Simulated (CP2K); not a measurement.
**Cu3O2 under changes of volume**

One of the cells (12.027 Å³/atom); the others are scaled copies at fixed shape and fractional positions:

```
CELL_PARAMETERS angstrom
4.65622 0.00000 0.00000
1.14053 4.51437 0.00000
-2.89837 -2.25719 2.86093
ATOMIC_POSITIONS crystal
Cu 0.00000 0.00000 0.00000
Cu 0.75000 0.25000 0.50000
Cu 0.25000 0.75000 0.50000
O 0.50000 0.00000 0.50000
O 0.00000 0.50000 0.50000
```

The cell comes from a database or a generator and needn't be the stable form of this composition.

* Program: CP2K 2026.2
* Functional: PBE
* Potentials or basis: POTENTIAL_UZH Cu GTH-PBE-q11, O GTH-PBE-q6; TZVP-MOLOPT-PBE-GTH basis
* Density cutoff: 8163 eV
* k mesh: 9 × 9 × 9
* Occupations: fermi-dirac, width 0.05 eV
* Spin: no spin polarisation

```csv
volume (Å³/atom),energy over the lowest point (meV/atom),pressure (GPa),largest force (eV/Å)
11.306,37.17,13.2,0.002
11.546,?,?,?
11.787,8.82,6.0,0.000
12.027,2.24,2.9,0.000
12.268,0.00,0.2,0.000
12.508,1.64,-2.3,0.018
12.749,6.75,-4.4,0.000
```

Problem. What does the run at 11.546 Å³/atom give?

Solution. Energy over the lowest point 20.27 meV/atom; pressure 9.4 GPa; largest force 0.000 eV/Å.

Worked out: A Birch-Murnaghan fit of order 3 (a polynomial in V^(-2/3)) to the other rows has its minimum at 12.28 Å³/atom with B0 = V·E''(V) = 131 GPa and B' = 4.8 at fixed shape and positions, which overstates the stiffness. It gives 20.29 meV/atom at 11.546 Å³/atom, against the run's 20.27, and -dE/dV = 9.4 GPa, against 9.4.

Energies are extrapolated to zero smearing.

Caveats: the basis of atomic orbitals isn't converged, which shifts pressures, moduli and gaps; an odd number of electrons without spin polarisation forces a metal; a magnetic or distorted state may lie lower; the run has no spin polarisation.

Timing: 7 timed runs behind this (PBE single point; inputs of 5 atoms) took 1.9 to 3.2 min of wall time each (median 2.5 min), on 3 MPI ranks of Arm Neoverse V2. Launch command: `OMP_NUM_THREADS=1 mpirun -n 3 cp2k.psmp -i cu3o2_eos.inp -o cu3o2_eos.out`. The hosts were shared with other jobs.
